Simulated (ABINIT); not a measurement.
ZrS:

```xyz
2
Lattice="0.0000 2.6250 2.6250 2.6250 0.0000 2.6250 2.6250 2.6250 0.0000" Properties=species:S:1:pos:R:3 pbc="T T T"
Zr    0.0000    0.0000    0.0000
S     2.6250    2.6250    2.6250
```

```yaml
Program: ABINIT 10.8.3 (patched build)
Task: relaxation of cell and atoms
Functional: PBEsol
Potentials_or_basis: JTH PAW PBE v2.0
Cutoff: 544 eV
k_mesh: 7 × 7 × 7
Occupations: fermi-dirac, width 0.05 eV
Spin: no spin polarisation
```

At the start: pressure -6.3 GPa; volume 18.09 Å³/atom.

Question: How do energy, volume and symmetry change on relaxing?

Answer: Over 5 steps the energy falls by 17.4 meV/atom and the volume is 17.25 Å³/atom (-4.6 %); space group Fm-3m (No. 225, to 0.05 Å).

The path:
| step | energy change (eV) | largest force (eV/Å) | pressure (GPa) | volume (Å³) |
| --- | --- | --- | --- | --- |
| 1 | 0.0000 | 0.0000 | -6.33 | 36.18 |
| 2 | -0.0224 | 0.0000 | -3.93 | 35.48 |
| 3 | -0.0347 | 0.0000 | 0.35 | 34.41 |
| 4 | -0.0348 | 0.0000 | -0.01 | 34.50 |
| 5 | -0.0348 | 0.0000 | 0.00 | 34.49 |

Final structure:
```
CELL_PARAMETERS angstrom
0.00000 2.58367 2.58367
2.58367 0.00000 2.58367
2.58367 2.58367 0.00000
ATOMIC_POSITIONS crystal
Zr 0.00000 0.00000 0.00000
S 0.50000 0.50000 0.50000
```

Caveat: the PAW data sets were made with another functional, which shifts forces and pressure a little.

Run time: the PBEsol cell relaxation behind this (2 atoms in its input) took 71 s (wall time) on one thread of AMD EPYC 7R43 (Zen 3). Launch command: `abinit run.abi > log 2>&1`. The host was shared with other jobs, which can slow a run.
